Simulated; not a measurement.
# Rb7Li: one candidate of a structure search

Aim: relax a trial structure of Rb7Li and see where it ends.

Method: DFT PBE, scalar-relativistic, plane waves, PAW.

### 1 The structure to begin with

It takes space group P-43m (No. 215, cubic). Conventional cell: a = 7.390 Å, b = 7.390 Å, c = 7.390 Å, α = 90.00°, β = 90.00°, γ = 90.00°. Rb (site symmetry 3m) has 3 Rb at 3.19 Å and 1 Li at 3.23 Å in its first shell of neighbours. Rb (site symmetry -42m) is surrounded by 4 Rb at 3.19 Å. Around Li (site symmetry -43m) lie 4 Rb at 3.23 Å.

Structure file:

```
CELL_PARAMETERS angstrom
7.38982 0.00000 0.00000
0.00000 7.38982 0.00000
0.00000 0.00000 7.38982
ATOMIC_POSITIONS crystal
Rb 0.25262 0.25262 0.25262
Rb 0.00000 0.50000 0.50000
Rb 0.50000 0.50000 0.00000
Rb 0.50000 0.00000 0.50000
Rb 0.74738 0.25262 0.74738
Rb 0.74738 0.74738 0.25262
Rb 0.25262 0.74738 0.74738
Li 0.00000 0.00000 0.00000
```

The cell is invented: species swapped into a database cell of Si7Ge (P-43m, No. 215), with Rb on the Si sites and Li on the Ge sites. Lengths come from tabulated atomic sizes and are only a guess.

### 2 Probe: one point on a coarse mesh

input.yaml reads:

```yaml
crystal:
  lattice:
    - [7.38982262, 0.0, 0.0]
    - [0.0, 7.38982262, 0.0]
    - [0.0, 0.0, 7.38982262]
  atoms:
    - { symbol: Rb, position: [0.25261521, 0.25261521, 0.25261521] }
    - { symbol: Rb, position: [0.0, 0.5, 0.5] }
    - { symbol: Rb, position: [0.5, 0.5, 0.0] }
    - { symbol: Rb, position: [0.5, 0.0, 0.5] }
    - { symbol: Rb, position: [0.74738479, 0.25261521, 0.74738479] }
    - { symbol: Rb, position: [0.74738479, 0.74738479, 0.25261521] }
    - { symbol: Rb, position: [0.25261521, 0.74738479, 0.74738479] }
    - { symbol: Li, position: [0.0, 0.0, 0.0] }
basis:
  ecutwfc: 420
kpoints:
  mp_grid: { grid: [4, 4, 4] }
hamiltonian:
  xc: pbe
scf:
  occupations: { method: gaussian, width: 0.1 }
  lower_state_search: "off"
output:
  forces: true
  stress: true
  eigenvalues: true
```

On the command line:

```bash
dft run input.yaml --threads 1 --pin off --max-ram 2560MiB --backend cpu --events-out ev --progress --plain --runs-dir out
```

What it wrote, shortened:

```text
[...]
SCF converged after 8 iterations
Free energy (F): -23069.417202 eV
[...]
E sigma→0 (E₀):  -23069.395095 eV
Entropy (-TS):   -0.044214 eV (-5.527 meV/atom)
Fermi energy:    4.432302 eV
[...]
--- Forces (eV/Å), atoms counted from 1 ---
  atom   1  Rb    -0.34876447    -0.34876447    -0.34876447
  atom   2  Rb     0.00000000     0.00000000    -0.00000000
  atom   3  Rb     0.00000000    -0.00000000     0.00000000
  atom   4  Rb     0.00000000     0.00000000     0.00000000
  atom   5  Rb     0.34876447    -0.34876447     0.34876447
  atom   6  Rb     0.34876447     0.34876447    -0.34876447
  atom   7  Rb    -0.34876447     0.34876447     0.34876447
  atom   8  Li    -0.00000000    -0.00000000     0.00000000
[...]
--- Stress (GPa, compression-positive) ---
        4.177109       0.000000       0.000000
        0.000000       4.177109      -0.000000
        0.000000      -0.000000       4.177109
  P = ⅓ Tr σ = 4.1771 GPa (41.771 kbar)
--- Band table (eV; the first three rows and the last of 10) ---
[...]
```

Run time: 9.4 s. Hardware: 1 thread of AMD EPYC 7B13 (Zen 3), shared host; peak memory 0.54 GiB.

The probe gives pressure 4.2 GPa, largest force 0.60 eV/Å, gap on this mesh none (metal). A cheap, loose relaxation comes first.

### 3 Rough relaxation on the coarse mesh

input.yaml, as its differences from that of step 2:

```diff
@@ -27 +27,6 @@
   eigenvalues: true
+relax:
+  adjacent_minimum: "off"
+  f_tol: 0.04
+  max_steps: 70
+  cell: { stress_tol: 0.4 }
```

On the command line:

```bash
dft run input.yaml --threads 1 --pin off --max-ram 2560MiB --backend cpu --events-out ev --progress --plain --runs-dir out
```

What it wrote:

```text
Warning: RAYON_NUM_THREADS=1 ignored (pool sized by the plan → 1); use --threads N
Engine: dft, x86_64-unknown-linux-gnu
Pseudopotentials: kind: paw
Pseudopotential: Rb, paw, valence charge 9, recommended cutoff 420 eV (normal), Rb.paw
Pseudopotential: Li, paw, valence charge 3, recommended cutoff 420 eV (normal), Li.paw
Functional definition: PBE
  parameter kappa = 0.804
  parameter beta = 0.06672455060314922
  exchange = pbe_x(kappa = kappa, mu = beta*pi^2/3)
  correlation = pbe_c(beta = beta)
Crystal: 8 atoms, lattice volume = 403.554 Å³
Basis set: ecut = 420 eV, 7881 PW (Γ), exchange–correlation on 100×100×100 points (8 copies of the dense FFT grid, shifted against one another)
Bands: 41, of which v1, the nominal top of the filled ones, is band 33 counted from 1 (32 counted from 0)
Symmetry: 24 space group operations
Space group: P-43m (ITA 215), of the structure as read, at distance tolerance 7.4e-5 Å
k-points: 10 of 64 (time reversal used)
Non-local potential: Rb, projectors of the file, l = 0: 3, l = 1: 2, l = 2: 2
Non-local potential: Li, projectors of the file, l = 0: 3, l = 1: 2, l = 2: 1
PAW form: soft (Blöchl's): semilocal exchange-correlation on the pseudo side does not see the compensation charge
PAW one-centre angular grid: Rb, 110 points (default); XC on 64 Gauss nodes
PAW one-centre angular grid: Li, 110 points (default); XC on 64 Gauss nodes
Initial density: superposition of atomic densities (neutral atoms: chi_scale 0, normalization atom), corrected by the library's trained network
Initial wavefunctions: pseudopotential atomic-orbital guess
Functional: x = pbe(κ = 0.804, μ = 0.2195149727645171), c = pbe(β = 0.06672455060314922)
SCF iter   1: F=—  HF=-23069.415709 eV  |F-HF|=—  |Δ(HF+E_count)|=         —  Δρ=2.42e-3  dr2=5.45e-2  ethr=1.77e-3  ⟨swp⟩=12.9  Hψ=2417  notcnv=0
preconditioner: auto → Kerker (q_TF=auto, 2.018 Å⁻¹)  [metal: Δε(μ)=0.061 eV  Ē_g=1.815 eV  σ=0.100 eV  W_gap=0.31  n_scr=56 (ndim 8)  ℏωp=5.2 eV  f_vac=0.000  D(μ)=8.89/eV (n_scr^D=56)]
SCF iter   2: F=—  HF=-23069.417322 eV  |F-HF|=—  |Δ(HF+E_count)|=   1.61e-3  Δρ=1.69e-3  dr2=3.07e-2  ethr=8.25e-5  ⟨swp⟩=1.5  Hψ=525  notcnv=0  defer=1
SCF iter   3: F=—  HF=-23069.418705 eV  |F-HF|=—  |Δ(HF+E_count)|=   1.38e-3  Δρ=5.19e-4  dr2=4.05e-3  ethr=4.65e-5  ⟨swp⟩=1.0  Hψ=392  notcnv=0  defer=1
SCF iter   4: F=—  HF=-23069.417919 eV  |F-HF|=—  |Δ(HF+E_count)|=   7.86e-4  Δρ=1.28e-4  dr2=2.23e-4  ethr=6.13e-6  ⟨swp⟩=2.0  Hψ=427  notcnv=0  defer=1
SCF iter   5: F=—  HF=-23069.417863 eV  |F-HF|=—  |Δ(HF+E_count)|=   5.60e-5  Δρ=2.88e-5  dr2=5.54e-6  ethr=3.37e-7  ⟨swp⟩=3.0  Hψ=698  notcnv=0  defer=1
SCF iter   6: F=—  HF=-23069.417202 eV  |F-HF|=—  |Δ(HF+E_count)|=   6.61e-4  Δρ=8.92e-6  dr2=9.75e-7  ethr=8.39e-9  ⟨swp⟩=3.0  Hψ=782  notcnv=0  defer=1
SCF iter   7: F=—  HF=-23069.417202 eV  |F-HF|=—  |Δ(HF+E_count)|=   2.30e-7  Δρ=3.46e-6  dr2=1.69e-7  ethr=1.48e-9  ⟨swp⟩=2.0  Hψ=436  notcnv=0  defer=1
SCF iter   8: F=-23069.417202 eV  HF=-23069.417202 eV  |F-HF|=7.09e-10  |Δ(HF+E_count)|=   2.39e-9  Δρ=7.49e-7  dr2=6.11e-9  ethr=1.52e-10  ⟨swp⟩=12.9  Hψ=1983  notcnv=0
SCF 1 converged in 8 iterations: F = -23069.417202 eV  dr2 = 6.11e-9
relax step   1: F+E_penalty+E_count = -23069.41720214 eV  Δ(F+E_penalty+E_count) = +0.000e0 eV  max|allowed force component| = 3.488e-1 eV/Å  Δτ_max = 0.0000 Å  P = +4.177 GPa  Ω = 403.554 Å³  (8 SCF iters, dr2 threshold 1.00e-7 eV, accepted)
Crystal: 8 atoms, lattice volume = 465.567 Å³
Basis set: ecut = 420 eV, 9045 PW (Γ), exchange–correlation on 100×100×100 points (8 copies of the dense FFT grid, shifted against one another)
Initial density: handed on by an earlier stage of this run
Initial wavefunctions: those handed on with the density
iter 1 solved again at ethr=1.01e-4 eV; its pass at ethr=3.10e-3 eV (dr2=6.63e-2 eV) is discarded
SCF iter   1: F=—  HF=-23071.011035 eV  |F-HF|=—  |Δ(HF+E_count)|=         —  Δρ=2.17e-3  dr2=6.99e-2  ethr=1.01e-4  ⟨swp⟩=1.9  Hψ=2306  notcnv=0
preconditioner: auto → Kerker (q_TF=auto, 1.970 Å⁻¹)  [metal: Δε(μ)=0.041 eV  Ē_g=1.765 eV  σ=0.100 eV  W_gap=0.23  n_scr=56 (ndim 8)  ℏωp=4.9 eV  f_vac=0.000  D(μ)=8.24/eV (n_scr^D=32)]
SCF iter   2: F=—  HF=-23071.003307 eV  |F-HF|=—  |Δ(HF+E_count)|=   7.73e-3  Δρ=1.49e-3  dr2=4.02e-2  ethr=1.01e-4  ⟨swp⟩=1.0  Hψ=410  notcnv=0
SCF iter   3: F=—  HF=-23070.994414 eV  |F-HF|=—  |Δ(HF+E_count)|=   8.89e-3  Δρ=5.63e-4  dr2=5.27e-3  ethr=6.10e-5  ⟨swp⟩=2.9  Hψ=660  notcnv=0
SCF iter   4: F=—  HF=-23070.993146 eV  |F-HF|=—  |Δ(HF+E_count)|=   1.27e-3  Δρ=1.50e-4  dr2=1.42e-4  ethr=7.99e-6  ⟨swp⟩=2.0  Hψ=453  notcnv=0
SCF iter   5: F=—  HF=-23070.992325 eV  |F-HF|=—  |Δ(HF+E_count)|=   8.21e-4  Δρ=3.78e-5  dr2=1.90e-5  ethr=2.15e-7  ⟨swp⟩=2.0  Hψ=754  notcnv=0
SCF iter   6: F=—  HF=-23070.992324 eV  |F-HF|=—  |Δ(HF+E_count)|=   6.18e-7  Δρ=1.27e-5  dr2=2.22e-6  ethr=2.88e-8  ⟨swp⟩=2.0  Hψ=739  notcnv=0
SCF iter   7: F=-23070.992324 eV  HF=-23070.992324 eV  |F-HF|=4.17e-8  |Δ(HF+E_count)|=   8.81e-8  Δρ=3.67e-6  dr2=2.28e-7  ethr=1.21e-9  ⟨swp⟩=10.5  Hψ=1987  notcnv=0
SCF 2 converged in 7 iterations: F = -23070.992324 eV  dr2 = 2.28e-7
relax step   2: F+E_penalty+E_count = -23070.99232392 eV  Δ(F+E_penalty+E_count) = -1.575e0 eV  max|allowed force component| = 2.214e-1 eV/Å  Δτ_max = 0.1435 Å  P = +2.645 GPa  Ω = 465.567 Å³  energy of the carried Pulay correction = -2.102e-4 eV  (7 SCF iters, dr2 threshold 8.00e-7 eV, accepted)
Crystal: 8 atoms, lattice volume = 533.510 Å³
Basis set: ecut = 420 eV, 10395 PW (Γ), exchange–correlation on 100×100×100 points (8 copies of the dense FFT grid, shifted against one another)
iter 1 solved again at ethr=1.56e-4 eV; its pass at ethr=3.10e-3 eV (dr2=1.03e-1 eV) is discarded
SCF iter   1: F=—  HF=-23072.115076 eV  |F-HF|=—  |Δ(HF+E_count)|=         —  Δρ=2.06e-3  dr2=1.06e-1  ethr=1.56e-4  ⟨swp⟩=1.9  Hψ=2417  notcnv=0
preconditioner: auto → Kerker (q_TF=auto, 1.926 Å⁻¹)  [metal: Δε(μ)=0.070 eV  Ē_g=1.729 eV  σ=0.100 eV  W_gap=0.37  n_scr=80 (ndim 8)  ℏωp=4.5 eV  f_vac=0.000  D(μ)=7.94/eV (n_scr^D=32)]
SCF iter   2: F=—  HF=-23072.103804 eV  |F-HF|=—  |Δ(HF+E_count)|=   1.13e-2  Δρ=1.44e-3  dr2=5.88e-2  ethr=1.56e-4  ⟨swp⟩=1.0  Hψ=410  notcnv=0
SCF iter   3: F=—  HF=-23072.091599 eV  |F-HF|=—  |Δ(HF+E_count)|=   1.22e-2  Δρ=5.88e-4  dr2=8.69e-3  ethr=8.91e-5  ⟨swp⟩=2.1  Hψ=461  notcnv=0
SCF iter   4: F=—  HF=-23072.089618 eV  |F-HF|=—  |Δ(HF+E_count)|=   1.98e-3  Δρ=1.11e-4  dr2=3.62e-4  ethr=1.32e-5  ⟨swp⟩=2.2  Hψ=503  notcnv=0
SCF iter   5: F=—  HF=-23072.088944 eV  |F-HF|=—  |Δ(HF+E_count)|=   6.73e-4  Δρ=2.31e-5  dr2=1.12e-5  ethr=5.49e-7  ⟨swp⟩=1.9  Hψ=454  notcnv=0
SCF iter   6: F=—  HF=-23072.088945 eV  |F-HF|=—  |Δ(HF+E_count)|=   6.79e-7  Δρ=8.65e-6  dr2=1.01e-6  ethr=1.70e-8  ⟨swp⟩=2.0  Hψ=749  notcnv=0
SCF iter   7: F=-23072.088945 eV  HF=-23072.088945 eV  |F-HF|=1.35e-8  |Δ(HF+E_count)|=   3.10e-7  Δρ=3.30e-6  dr2=1.72e-7  ethr=1.21e-9  ⟨swp⟩=10.8  Hψ=2079  notcnv=0
SCF 3 converged in 7 iterations: F = -23072.088945 eV  dr2 = 1.72e-7
relax step   3: F+E_penalty+E_count = -23072.08894544 eV  Δ(F+E_penalty+E_count) = -1.097e0 eV  max|allowed force component| = 1.264e-1 eV/Å  Δτ_max = 0.1364 Å  P = +1.768 GPa  Ω = 533.510 Å³  energy of the carried Pulay correction = -4.090e-4 eV  (7 SCF iters, dr2 threshold 8.00e-7 eV, accepted)
[... 12 lines left out ...]
relax step   4: F+E_penalty+E_count = -23072.82413227 eV  Δ(F+E_penalty+E_count) = -7.352e-1 eV  max|allowed force component| = 5.882e-2 eV/Å  Δτ_max = 0.1082 Å  P = +1.120 GPa  Ω = 607.719 Å³  energy of the carried Pulay correction = -5.961e-4 eV  (7 SCF iters, dr2 threshold 8.00e-7 eV, accepted)
[... 12 lines left out ...]
relax step   5: F+E_penalty+E_count = -23073.28514462 eV  Δ(F+E_penalty+E_count) = -4.610e-1 eV  max|allowed force component| = 1.903e-2 eV/Å  Δτ_max = 0.0798 Å  P = +0.667 GPa  Ω = 687.477 Å³  energy of the carried Pulay correction = -7.698e-4 eV  (7 SCF iters, dr2 threshold 8.00e-7 eV, accepted)
[... 13 lines left out ...]
relax step   6: F+E_penalty+E_count = -23073.55542978 eV  Δ(F+E_penalty+E_count) = -2.703e-1 eV  max|allowed force component| = 1.759e-3 eV/Å  Δτ_max = 0.0577 Å  P = +0.325 GPa  Ω = 775.135 Å³  energy of the carried Pulay correction = -9.348e-4 eV  (8 SCF iters, dr2 threshold 8.00e-7 eV, accepted)
[... 15 lines left out ...]
relax step   7: F+E_penalty+E_count = -23073.65454575 eV  Δ(F+E_penalty+E_count) = -9.912e-2 eV  max|allowed force component| = 8.893e-3 eV/Å  Δτ_max = 0.0376 Å  P = +0.024 GPa  Ω = 869.936 Å³  energy of the carried Pulay correction = -1.089e-3 eV  (10 SCF iters, accepted)
Basis set: ecut = 420 eV, 17071 PW (Γ), exchange–correlation on 128×128×128 points (8 copies of the dense FFT grid, shifted against one another)
Initial wavefunctions: pseudopotential atomic-orbital guess (no wavefunctions were taken with the density)
iter 1 solved again at ethr=5.41e-6 eV; its pass at ethr=3.10e-3 eV (dr2=3.57e-3 eV) is discarded
SCF iter   1: F=—  HF=-23073.726962 eV  |F-HF|=—  |Δ(HF+E_count)|=         —  Δρ=5.02e-4  dr2=3.86e-4  ethr=5.41e-6  ⟨swp⟩=4.5  Hψ=3328  notcnv=0
preconditioner: auto → LDOS  [metal: Δε(μ)=0.019 eV  Ē_g=1.547 eV  σ=0.100 eV  W_gap=0.10  n_scr=80 (ndim 8)  ℏωp=3.6 eV  f_vac=0.013  D(μ)=9.06/eV (n_scr^D=32)  β→1.0]
SCF iter   2: F=—  HF=-23073.738221 eV  |F-HF|=—  |Δ(HF+E_count)|=   1.13e-2  Δρ=5.54e-5  dr2=3.14e-5  ethr=5.85e-7  ⟨swp⟩=2.1  Hψ=754  notcnv=0
SCF iter   3: F=—  HF=-23073.738170 eV  |F-HF|=—  |Δ(HF+E_count)|=   5.01e-5  Δρ=1.30e-5  dr2=1.77e-6  ethr=4.76e-8  ⟨swp⟩=2.0  Hψ=745  notcnv=0
SCF iter   4: F=—  HF=-23073.738508 eV  |F-HF|=—  |Δ(HF+E_count)|=   3.37e-4  Δρ=3.07e-6  dr2=2.87e-7  ethr=2.68e-9  ⟨swp⟩=2.0  Hψ=744  notcnv=0
SCF iter   5: F=—  HF=-23073.738508 eV  |F-HF|=—  |Δ(HF+E_count)|=   2.26e-8  Δρ=1.38e-6  dr2=4.72e-8  ethr=4.35e-10  ⟨swp⟩=3.0  Hψ=794  notcnv=0
SCF iter   6: F=-23073.738508 eV  HF=-23073.738508 eV  |F-HF|=5.02e-10  |Δ(HF+E_count)|=   1.83e-9  Δρ=2.71e-7  dr2=2.81e-9  ethr=7.76e-12  ⟨swp⟩=8.3  Hψ=1956  notcnv=0
SCF 8 converged in 6 iterations: F = -23073.738508 eV  dr2 = 2.81e-9
relax step   8: F+E_penalty+E_count = -23073.73850796 eV  Δ(F+E_penalty+E_count) = -8.396e-2 eV  max|allowed force component| = 8.304e-3 eV/Å  Δτ_max = 0.0000 Å  P = +0.162 GPa  Ω = 869.936 Å³  stress off target by 1.62e-1 GPa  SCF on the basis re-selected at this cell (its energy is not comparable with the rows above)  (6 SCF iters)
basis re-selected at this cell: Δ(F+E_penalty+E_count) = -8.396e-2 eV, ΔP = +0.138 GPa vs the last step (what re-selecting the basis moved, of the pressure what is left beyond the Pulay correction that the steps carried, after the strain that the cell walked since its last selection, with what the two solves' SCF thresholds leave and, on support functions, any second-order correction that the steps lacked; it is no measure of the basis error at this ecutwfc). The dense FFT grid was sized anew with the basis: this SCF ran on 64×64×64 points, the steps before it on 50×50×50, so part of this shift can come from that change (see relax.cell in the input reference). This SCF's stress stands 1.62e-1 GPa from its target on what of the cell is left free (relax.cell.stress_tol is 4.00e-1 GPa) and its largest allowed force component is 8.30e-3 eV/Å (relax.f_tol is 4.00e-2 eV/Å): within both
SCF converged after 6 iterations
Free energy (F): -23073.738508 eV
Harris-Foulkes:  -23073.738508 eV  (|F-HF|=5.02e-10)
Internal energy: -23073.692929 eV  (E = F + TS)
E sigma→0 (E₀):  -23073.715719 eV
Entropy (-TS):   -0.045579 eV (-5.697 meV/atom)
Fermi energy:    0.979847 eV
--- Per-component energies (eV) ---
  E_band       = -1006.416958
  E_kinetic    = 1353.803722
  E_local      = -5756.858852  (includes V_loc(G=0)·N_el)
  E_nonlocal   = 1182.931483
  E_hartree    = 1720.502672
  E_xc         = -912.423112
  E_vxc        = -955.901466  (∫ρ·V_xc dr)
  E_paw        = -18347.263040  (= ΣΔE_a)
  E_vpaw       = -271.398516  (= ΣTr[D̂ρ^β])
  E_aug_tail   = 0.000007  (compensation charges beyond the density's cutoff)
  E_ewald      = -2314.385808
  E_smearing   = -0.045579  (= −TS)
  E_closure    = 0.000000  (closes the sum)
  Σ components = -23073.738508   (vs F -23073.738508, Δ=0.00e0)
--- Forces (eV/Å), atoms counted from 1 ---
  atom   1  Rb     0.00830413     0.00830413     0.00830413
  atom   2  Rb     0.00000000     0.00000000     0.00000000
  atom   3  Rb     0.00000000    -0.00000000     0.00000000
  atom   4  Rb     0.00000000     0.00000000     0.00000000
  atom   5  Rb    -0.00830413     0.00830413    -0.00830413
  atom   6  Rb    -0.00830413    -0.00830413     0.00830413
  atom   7  Rb     0.00830413    -0.00830413    -0.00830413
  atom   8  Li     0.00000000    -0.00000000     0.00000000
  max |Σ_I F_I| component: 1.30e-17 eV/Å
--- Stress (GPa, compression-positive) ---
        0.162042      -0.000000       0.000000
       -0.000000       0.162042      -0.000000
        0.000000      -0.000000       0.162042
  P = ⅓ Tr σ = 0.1620 GPa (1.620 kbar)
--- Band table (eV; the first three rows and the last of 10) ---
  k-point 0: bands = ["-47.0505", "-28.3680", "-28.3677", "-28.3677", "-28.1745", "-28.1745", "-28.1745", "-28.1745", "-12.4766", "-12.4766", "-12.4766", "-12.4654", "-12.4654", "-12.4654", "-12.4507", "-12.4507", "-12.4507", "-12.2740", "-12.2703", "-12.2703", "-12.2603", "-12.2603", "-12.2603", "-12.2512", "-12.2512", "-12.2512", "-12.2441", "-12.2441", "-12.2441", "-0.8213", "0.6772", "0.9543", "0.9543", "0.9543", "1.0882", "1.0882", "1.9084", "2.2616", "2.2616", "2.2616", "2.2811"]
  k-point 1: bands = ["-47.0505", "-28.3680", "-28.3678", "-28.3677", "-28.1746", "-28.1745", "-28.1745", "-28.1744", "-12.4769", "-12.4758", "-12.4758", "-12.4666", "-12.4666", "-12.4655", "-12.4507", "-12.4504", "-12.4504", "-12.2727", "-12.2686", "-12.2683", "-12.2606", "-12.2585", "-12.2585", "-12.2539", "-12.2516", "-12.2516", "-12.2459", "-12.2454", "-12.2454", "-0.7091", "0.2197", "0.8614", "1.0327", "1.0327", "1.1757", "1.7248", "1.7501", "1.8961", "1.8961", "1.9403", "2.2406"]
  k-point 2: bands = ["-47.0505", "-28.3679", "-28.3678", "-28.3677", "-28.1746", "-28.1745", "-28.1745", "-28.1743", "-12.4771", "-12.4748", "-12.4748", "-12.4679", "-12.4679", "-12.4656", "-12.4507", "-12.4503", "-12.4503", "-12.2718", "-12.2658", "-12.2638", "-12.2618", "-12.2581", "-12.2556", "-12.2556", "-12.2528", "-12.2528", "-12.2481", "-12.2469", "-12.2469", "-0.4746", "-0.2102", "0.9166", "1.1563", "1.1563", "1.3397", "1.5554", "1.6249", "1.6249", "1.6328", "2.2118", "2.4647"]
  k-point 9: bands = ["-47.0505", "-28.3678", "-28.3678", "-28.3678", "-28.1747", "-28.1744", "-28.1744", "-28.1744", "-12.4715", "-12.4715", "-12.4715", "-12.4709", "-12.4709", "-12.4709", "-12.4546", "-12.4489", "-12.4489", "-12.2695", "-12.2695", "-12.2695", "-12.2624", "-12.2601", "-12.2601", "-12.2489", "-12.2489", "-12.2489", "-12.2475", "-12.2475", "-12.2475", "-0.0933", "0.4346", "0.4346", "0.4346", "0.8320", "0.8320", "0.8320", "1.0870", "2.4938", "2.4938", "2.4938", "2.6715"]
--- Relaxed structure (7 steps of the walk, 7 accepted, 1 SCFs on fresh bases) ---
  F+E_penalty+E_count = -23073.73850796 eV   max|allowed force component| = 8.304e-3 eV/Å   (the final SCF, on the basis selected at the relaxed cell)
  cell:  # Å, volume = 869.9364 Å³
    - [9.546169995884282, 3.723464559148656e-33, -9.437056727497454e-33]
    - [2.8246972517679455e-33, 9.546169995884282, 2.0254363248472429e-32]
    - [-7.382731453484403e-33, 1.9227200611465904e-32, 9.546169995884282]
  atoms:
    - { symbol: Rb, position: [0.20861661828854955, 0.2086166182885495, 0.2086166182885495] }
    - { symbol: Rb, position: [-1.0563522351360082e-18, 0.5, 0.5] }
    - { symbol: Rb, position: [0.5, 0.5, -7.629210587093392e-19] }
    - { symbol: Rb, position: [0.5, -8.21607293994673e-19, 0.5] }
    - { symbol: Rb, position: [0.7913833817114504, 0.20861661828854955, 0.7913833817114504] }
    - { symbol: Rb, position: [0.7913833817114504, 0.7913833817114504, 0.2086166182885495] }
    - { symbol: Rb, position: [0.2086166182885495, 0.7913833817114504, 0.7913833817114504] }
    - { symbol: Li, position: [-1.0563522351360082e-18, -8.216072939946728e-19, -7.629210587093393e-19] }
```

Wall time 1.7 min (1 thread of AMD EPYC 7B13 (Zen 3), shared host); peak memory 0.85 GiB.

Step by step:

| step | E - E(step 1) (eV/cell) | largest force component (eV/Å) | pressure (GPa) | volume (Å³) |
| --- | --- | --- | --- | --- |
| 1 | 0.0000 | 0.3488 | 4.18 | 403.55 |
| 2 | -1.5751 | 0.2214 | 2.65 | 465.57 |
| 3 | -2.6717 | 0.1264 | 1.77 | 533.51 |
| 4 | -3.4069 | 0.0588 | 1.12 | 607.72 |
| 5 | -3.8679 | 0.0190 | 0.67 | 687.48 |
| 6 | -4.1382 | 0.0018 | 0.32 | 775.13 |
| 7 | -4.2373 | 0.0089 | 0.02 | 869.94 |
| 8 | -4.3213 | 0.0083 | 0.16 | 869.94 |

Step 1 is the start. Step 8 repeats the geometry before it on a plane-wave basis chosen anew for that cell, so its energy need not be comparable with the rows above.

|  | before | after | change |
| --- | --- | --- | --- |
| a (Å) | 7.390 | 9.546 | +29.2 % |
| b (Å) | 7.390 | 9.546 | +29.2 % |
| c (Å) | 7.390 | 9.546 | +29.2 % |
| volume (Å³/atom) | 50.44 | 108.74 | +115.6 % |
| shortest distance (Å) | 3.189 | 3.449 | +8.2 % |
| space group (0.01 Å) | P-43m | P-43m | same |

Forces and stress were held to the start's 24 operations: a distortion of lower symmetry was not tested.

[end of part 1 of 3]
